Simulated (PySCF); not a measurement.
# From one method to the next for RbLi

Aim: see what other levels and later steps give for RbLi.

Method: each script names its method and basis; program: PySCF 2.14.0.

2 further runs of the same task are left out: 1 for a known fault of the program, 1 that didn't finish.

## 1. The system as given

RbLi: 2 atoms, charge 0, spin multiplicity 1.

Bond lengths: Rb1–Li2 3.345 Å.

## 2. Base script

Input file input.py:

```python
from pyscf import gto, dft

mol = gto.M(
    atom='Rb 0 0 0; Li 0 0 3.345',
    basis='def2-tzvp',
    ecp={'Rb': 'def2-tzvp'},
    charge=0,
    spin=0,
    symmetry=True,
    verbose=4,
)
mf = dft.RKS(mol, xc='b3pw91')
mf.kernel()
mf.mulliken_pop()
mf.dip_moment()
print('orbital energies (hartree):', mf.mo_energy[..., max(0, mol.nelec[1]-3):mol.nelec[0]+3].round(4))
```

Launch:

```bash
$ OMP_NUM_THREADS=1 python input.py
```

Standard output:

```text
PySCF version 2.14.0

[INPUT] verbose = 4
[INPUT] num. atoms = 2
[INPUT] num. electrons = 12
[INPUT] charge = 0
[INPUT] spin (= nelec alpha-beta = 2S) = 0
[INPUT] symmetry True subgroup None
[INPUT] Mole.unit = angstrom
[INPUT] Symbol           X                Y                Z      unit          X                Y                Z       unit  Magmom
[INPUT]  1 Rb     0.000000000000   0.000000000000   0.000000000000 AA    0.000000000000   0.000000000000   0.000000000000 Bohr   0.0
[INPUT]  2 Li     0.000000000000   0.000000000000   3.345000000000 AA    0.000000000000   0.000000000000   6.321133886670 Bohr   0.0

nuclear repulsion = 4.27138555899552
point group symmetry = Coov
symmetry origin: [0.         0.         0.47408504]
symmetry axis x: [1. 0. 0.]
symmetry axis y: [0. 1. 0.]
symmetry axis z: [0. 0. 1.]
num. orbitals of irrep A1 = 21
num. orbitals of irrep E1x = 10
num. orbitals of irrep E1y = 10
num. orbitals of irrep E2x = 3
num. orbitals of irrep E2y = 3
number of shells = 21
number of NR pGTOs = 63
number of NR cGTOs = 47
basis = def2-tzvp
ecp = {'Rb': 'def2-tzvp'}

******** <class 'pyscf.dft.rks_symm.SymAdaptedRKS'> ********
method = SymAdaptedRKS
initial guess = minao
damping factor = 0
level_shift factor = 0
DIIS = <class 'pyscf.scf.diis.CDIIS'>
diis_start_cycle = 1
diis_space = 8
diis_damp = 0
SCF conv_tol = 1e-09
SCF conv_tol_grad = None
SCF max_cycles = 50
direct_scf = True
direct_scf_tol = 1e-13
XC library pyscf.dft.libxc version 7.0.0
    S. Lehtola, C. Steigemann, M. J.T. Oliveira, and M. A.L. Marques.,  SoftwareX 7, 1–5 (2018)
XC functionals = b3pw91
    A. D. Becke.,  J. Chem. Phys. 98, 5648 (1993)
radial grids:
    Treutler-Ahlrichs [JCP 102, 346 (1995); DOI:10.1063/1.469408] (M4) radial grids

becke partition: Becke, JCP 88, 2547 (1988); DOI:10.1063/1.454033
pruning grids: <function nwchem_prune>
grids dens level: 3
symmetrized grids: True
atomic radii adjust function: <function treutler_atomic_radii_adjust>
small_rho_cutoff = 0
Freeze 0 electrons in irreps []
    12 free electrons in irreps A1 E1x E1y E2x E2y
Set gradient conv threshold to 3.16228e-05
Initial guess from minao.
tot grids = 35632
init E= -28.9156215090421
HOMO (A1) = -0.228220959839975  LUMO (A1) = -0.150768726684736  gap/eV = 2.10758
cycle= 1 E= -31.5778784915826  delta_E= -2.66  |g|= 0.307  |ddm|= 2.51
HOMO (A1) = -0.0968765039523456  LUMO (A1) = -0.0313770732671164  gap/eV = 1.78233
cycle= 2 E= -31.608555096152  delta_E= -0.0307  |g|= 0.17  |ddm|=  1.8
HOMO (A1) = -0.111198888752425  LUMO (A1) = -0.0433367387465087  gap/eV = 1.84662
cycle= 3 E= -31.6209729046074  delta_E= -0.0124  |g|= 0.0083  |ddm|= 0.549
HOMO (A1) = -0.11638882005122  LUMO (A1) = -0.0460148099097359  gap/eV = 1.91497
cycle= 4 E= -31.6210707391669  delta_E= -9.78e-05  |g|= 0.00675  |ddm|= 0.104
HOMO (A1) = -0.115504967528396  LUMO (A1) = -0.045994791580624  gap/eV = 1.89147
cycle= 5 E= -31.6211206382634  delta_E= -4.99e-05  |g|= 0.00109  |ddm|= 0.0374
HOMO (A1) = -0.115685381462789  LUMO (A1) = -0.0461248171137181  gap/eV = 1.89284
cycle= 6 E= -31.6211214921535  delta_E= -8.54e-07  |g|= 0.000183  |ddm|= 0.00653
HOMO (A1) = -0.115726612535995  LUMO (A1) = -0.0461624872897932  gap/eV = 1.89294
cycle= 7 E= -31.6211215223504  delta_E= -3.02e-08  |g|= 2.37e-05  |ddm|= 0.00224
HOMO (A1) = -0.115716902472082  LUMO (A1) = -0.0461530732250865  gap/eV = 1.89293
cycle= 8 E= -31.6211215227283  delta_E= -3.78e-10  |g|= 6.8e-06  |ddm|= 0.000157
HOMO (A1) = -0.11571526399033  LUMO (A1) = -0.0461521829846006  gap/eV = 1.89291
Extra cycle  E= -31.6211215227548  delta_E= -2.65e-11  |g|= 4.28e-06  |ddm|= 8.14e-05
converged SCF energy = -31.6211215227548
 ** Mulliken pop  **
pop of  0 Rb 4s           0.03204
pop of  0 Rb 5s          -0.30869
pop of  0 Rb 6s           1.51168
pop of  0 Rb 7s           0.75760
pop of  0 Rb 8s           0.72099
pop of  0 Rb 9s           0.09032
pop of  0 Rb 4px          1.60679
pop of  0 Rb 4py          1.60679
pop of  0 Rb 4pz          1.60488
pop of  0 Rb 5px          0.38164
pop of  0 Rb 5py          0.38164
pop of  0 Rb 5pz          0.37866
pop of  0 Rb 6px          0.01281
pop of  0 Rb 6py          0.01281
pop of  0 Rb 6pz          0.07441
pop of  0 Rb 7px         -0.00147
pop of  0 Rb 7py         -0.00147
pop of  0 Rb 7pz          0.01005
pop of  0 Rb 4dxy         0.00000
pop of  0 Rb 4dyz         0.00014
pop of  0 Rb 4dz^2        0.00517
pop of  0 Rb 4dxz         0.00014
pop of  0 Rb 4dx2-y2      0.00000
pop of  0 Rb 5dxy         0.00000
pop of  0 Rb 5dyz        -0.00000
pop of  0 Rb 5dz^2        0.03001
pop of  0 Rb 5dxz        -0.00000
pop of  0 Rb 5dx2-y2      0.00000
pop of  0 Rb 6dxy         0.00000
pop of  0 Rb 6dyz         0.00000
pop of  0 Rb 6dz^2       -0.00231
pop of  0 Rb 6dxz         0.00000
pop of  0 Rb 6dx2-y2      0.00000
pop of  1 Li 1s           0.36446
pop of  1 Li 2s           1.27231
pop of  1 Li 3s           0.33529
pop of  1 Li 4s           0.47895
pop of  1 Li 5s           0.60907
pop of  1 Li 2px          0.00000
pop of  1 Li 2py          0.00000
pop of  1 Li 2pz          0.00452
pop of  1 Li 3px          0.00009
pop of  1 Li 3py          0.00009
pop of  1 Li 3pz          0.03052
pop of  1 Li 4px          0.00000
pop of  1 Li 4py          0.00000
pop of  1 Li 4pz          0.00007
 ** Mulliken atomic charges  **
charge of    0Rb =      0.09538
charge of    1Li =     -0.09538
Dipole moment(X, Y, Z, Debye):  0.00000,  0.00000, -3.75098
orbital energies (hartree): [-0.6389 -0.6378 -0.1157 -0.0462 -0.0239 -0.0239]
```

Wall time 2.4 s (1 thread of Arm Neoverse N1, shared host); peak memory 0.18 GiB.

In short: E(SCF) = -31.621122 Eh, 8 cycles, μ = 3.75 D.

The bond length is a typed value, not an optimised one.

## 3. MP2 (RHF)

Variant 1 changes step after the SCF: analyze → mp2; SCF type: RKS → RHF; functional: b3pw91 → none (Hartree–Fock).

input.py, as its differences from that of step 2:

```diff
@@ -1,2 +1,2 @@
-from pyscf import gto, dft
+from pyscf import gto, scf, mp
 
@@ -11,5 +11,5 @@
 )
-mf = dft.RKS(mol, xc='b3pw91')
+mf = scf.RHF(mol)
 mf.kernel()
-mf.mulliken_pop()
+mp.MP2(mf).kernel()
 mf.dip_moment()
```

Launch:

```bash
$ OMP_NUM_THREADS=1 python input.py
```

Standard output:

```text
[... 30 set-up lines left out, the same as in an earlier log ...]
******** <class 'pyscf.scf.hf_symm.SymAdaptedRHF'> ********
method = SymAdaptedRHF
[... 16 set-up lines left out, the same as in an earlier log ...]
init E= -28.4116904630451
HOMO (A1) = -0.215434007717597  LUMO (A1) = -0.0957120806944638  gap/eV = 3.25780
cycle= 1 E= -31.2156300656224  delta_E= -2.8  |g|= 0.339  |ddm|= 2.22
HOMO (A1) = -0.144377789857518  LUMO (A1) = 0.00746689198371664  gap/eV = 4.13190
cycle= 2 E= -31.2310873161564  delta_E= -0.0155  |g|= 0.0306  |ddm|= 0.632
HOMO (A1) = -0.150518323698481  LUMO (A1) = 0.00299293707748882  gap/eV = 4.17725
cycle= 3 E= -31.2316934217622  delta_E= -0.000606  |g|= 0.00656  |ddm|= 0.156
HOMO (A1) = -0.149899117766268  LUMO (A1) = 0.00178730184976983  gap/eV = 4.12760
cycle= 4 E= -31.2317865545601  delta_E= -9.31e-05  |g|= 0.00265  |ddm|= 0.0564
HOMO (A1) = -0.15011793279291  LUMO (A1) = 0.0010166147094397  gap/eV = 4.11258
cycle= 5 E= -31.2318104769119  delta_E= -2.39e-05  |g|= 0.000567  |ddm|= 0.038
HOMO (A1) = -0.150015506920428  LUMO (A1) = 0.000901051745073378  gap/eV = 4.10665
cycle= 6 E= -31.2318113127956  delta_E= -8.36e-07  |g|= 0.000114  |ddm|= 0.00761
HOMO (A1) = -0.149993618307691  LUMO (A1) = 0.000925831339478211  gap/eV = 4.10673
cycle= 7 E= -31.2318113517012  delta_E= -3.89e-08  |g|= 3.75e-05  |ddm|= 0.00187
HOMO (A1) = -0.149986212163285  LUMO (A1) = 0.000932932917130369  gap/eV = 4.10672
cycle= 8 E= -31.2318113548983  delta_E= -3.2e-09  |g|= 3.21e-06  |ddm|= 0.000502
HOMO (A1) = -0.149985830406922  LUMO (A1) = 0.000933693347898501  gap/eV = 4.10673
cycle= 9 E= -31.2318113549211  delta_E= -2.28e-11  |g|= 6.75e-07  |ddm|= 5.76e-05
HOMO (A1) = -0.149985792379749  LUMO (A1) = 0.000933726137106738  gap/eV = 4.10673
Extra cycle  E= -31.2318113549218  delta_E= -6.89e-13  |g|= 2.21e-07  |ddm|= 9.65e-06
converged SCF energy = -31.2318113549218

******** <class 'pyscf.mp.mp2.RMP2'> ********
nocc = 6, nmo = 47
E(RMP2) = -31.3477751574816  E_corr = -0.115963802559821
E(SCS-RMP2) = -31.3523434071882  E_corr = -0.120532052266363
E_corr(same-spin) = -0.0214898201601018
E_corr(oppo-spin) = -0.0944739823997188
Dipole moment(X, Y, Z, Debye):  0.00000,  0.00000, -4.80902
orbital energies (hartree): [-0.8095 -0.8092 -0.15    0.0009  0.0209  0.0209]
```

Run time: 1.5 s. Hardware: 1 thread of Arm Neoverse N1, shared host.

This run: E(SCF) = -31.231811 Eh, 9 cycles, E(MP2) − E(SCF) = -0.11596 Eh, μ = 4.81 D (of the SCF density).

## 4. Hf,lyp

Variant 2 changes functional: b3pw91 → hf,lyp.

input.py, as its differences from that of step 2:

```diff
@@ -11,3 +11,3 @@
 )
-mf = dft.RKS(mol, xc='b3pw91')
+mf = dft.RKS(mol, xc='hf,lyp')
 mf.kernel()
```

Launch:

```bash
$ OMP_NUM_THREADS=1 python input.py
```

Standard output:

```text
[... 46 set-up lines left out, the same as in an earlier log ...]
XC functionals = hf,lyp
    C. Lee, W. Yang, and R. G. Parr.,  Phys. Rev. B 37, 785 (1988)
    B. Miehlich, A. Savin, H. Stoll, and H. Preuss.,  Chem. Phys. Lett. 157, 200 (1989)
[... 14 set-up lines left out, the same as in an earlier log ...]
init E= -28.6943382720765
HOMO (A1) = -0.235868607414127  LUMO (A1) = -0.112740961197737  gap/eV = 3.35047
cycle= 1 E= -31.5177499709416  delta_E= -2.82  |g|= 0.344  |ddm|= 2.27
HOMO (A1) = -0.161458724496886  LUMO (A1) = -0.00176729744656212  gap/eV = 4.34543
cycle= 2 E= -31.5330982707262  delta_E= -0.0153  |g|= 0.0298  |ddm|= 0.613
HOMO (A1) = -0.167237372640483  LUMO (A1) = -0.005422489101921  gap/eV = 4.40321
cycle= 3 E= -31.533646489913  delta_E= -0.000548  |g|= 0.00654  |ddm|= 0.139
HOMO (A1) = -0.166490805608868  LUMO (A1) = -0.00620931186163887  gap/eV = 4.36148
cycle= 4 E= -31.5337333819762  delta_E= -8.69e-05  |g|= 0.00261  |ddm|= 0.0497
HOMO (A1) = -0.166630852513924  LUMO (A1) = -0.00673794792428151  gap/eV = 4.35091
cycle= 5 E= -31.5337558845968  delta_E= -2.25e-05  |g|= 0.000571  |ddm|= 0.0325
HOMO (A1) = -0.16652352412365  LUMO (A1) = -0.00681747116773046  gap/eV = 4.34582
cycle= 6 E= -31.5337567320841  delta_E= -8.47e-07  |g|= 9.08e-05  |ddm|= 0.00669
HOMO (A1) = -0.166508602911268  LUMO (A1) = -0.00679243700607257  gap/eV = 4.34610
cycle= 7 E= -31.5337567563297  delta_E= -2.42e-08  |g|= 2.98e-05  |ddm|= 0.00151
HOMO (A1) = -0.166502637005303  LUMO (A1) = -0.00678429585201545  gap/eV = 4.34616
cycle= 8 E= -31.5337567584021  delta_E= -2.07e-09  |g|= 3.36e-06  |ddm|= 0.000428
HOMO (A1) = -0.166502225761475  LUMO (A1) = -0.00678333887745275  gap/eV = 4.34617
cycle= 9 E= -31.5337567584281  delta_E= -2.6e-11  |g|= 6.78e-07  |ddm|= 3.88e-05
HOMO (A1) = -0.166502186306292  LUMO (A1) = -0.00678328484960922  gap/eV = 4.34617
Extra cycle  E= -31.533756758429  delta_E= -8.6e-13  |g|= 2.45e-07  |ddm|= 7.72e-06
converged SCF energy = -31.533756758429
 ** Mulliken pop  **
pop of  0 Rb 4s           0.03110
pop of  0 Rb 5s          -0.29920
pop of  0 Rb 6s           1.44973
pop of  0 Rb 7s           0.80406
pop of  0 Rb 8s           0.62397
pop of  0 Rb 9s           0.15630
pop of  0 Rb 4px          1.60593
pop of  0 Rb 4py          1.60593
pop of  0 Rb 4pz          1.60639
pop of  0 Rb 5px          0.38759
pop of  0 Rb 5py          0.38759
pop of  0 Rb 5pz          0.38385
pop of  0 Rb 6px          0.00665
pop of  0 Rb 6py          0.00665
pop of  0 Rb 6pz          0.06837
pop of  0 Rb 7px         -0.00051
pop of  0 Rb 7py         -0.00051
pop of  0 Rb 7pz          0.03795
pop of  0 Rb 4dxy         0.00000
pop of  0 Rb 4dyz         0.00017
pop of  0 Rb 4dz^2        0.00496
pop of  0 Rb 4dxz         0.00017
pop of  0 Rb 4dx2-y2      0.00000
pop of  0 Rb 5dxy         0.00000
pop of  0 Rb 5dyz         0.00000
pop of  0 Rb 5dz^2        0.02135
pop of  0 Rb 5dxz         0.00000
pop of  0 Rb 5dx2-y2      0.00000
pop of  0 Rb 6dxy         0.00000
pop of  0 Rb 6dyz        -0.00000
pop of  0 Rb 6dz^2        0.00075
pop of  0 Rb 6dxz        -0.00000
pop of  0 Rb 6dx2-y2      0.00000
pop of  1 Li 1s           0.36057
pop of  1 Li 2s           1.29748
pop of  1 Li 3s           0.31672
pop of  1 Li 4s           0.48456
pop of  1 Li 5s           0.60635
pop of  1 Li 2px          0.00000
pop of  1 Li 2py          0.00000
pop of  1 Li 2pz          0.00475
pop of  1 Li 3px          0.00017
pop of  1 Li 3py          0.00017
pop of  1 Li 3pz          0.03992
pop of  1 Li 4px          0.00000
pop of  1 Li 4py          0.00000
pop of  1 Li 4pz          0.00006
 ** Mulliken atomic charges  **
charge of    0Rb =      0.11076
charge of    1Li =     -0.11076
Dipole moment(X, Y, Z, Debye):  0.00000,  0.00000, -4.51529
orbital energies (hartree): [-0.8361 -0.8354 -0.1665 -0.0068  0.0155  0.0155]
```

Run time: 2.3 s. Hardware: 1 thread of Arm Neoverse N1, shared host.

Outcome: E(SCF) = -31.533757 Eh, 9 cycles, μ = 4.52 D.

[end of part 1 of 2]
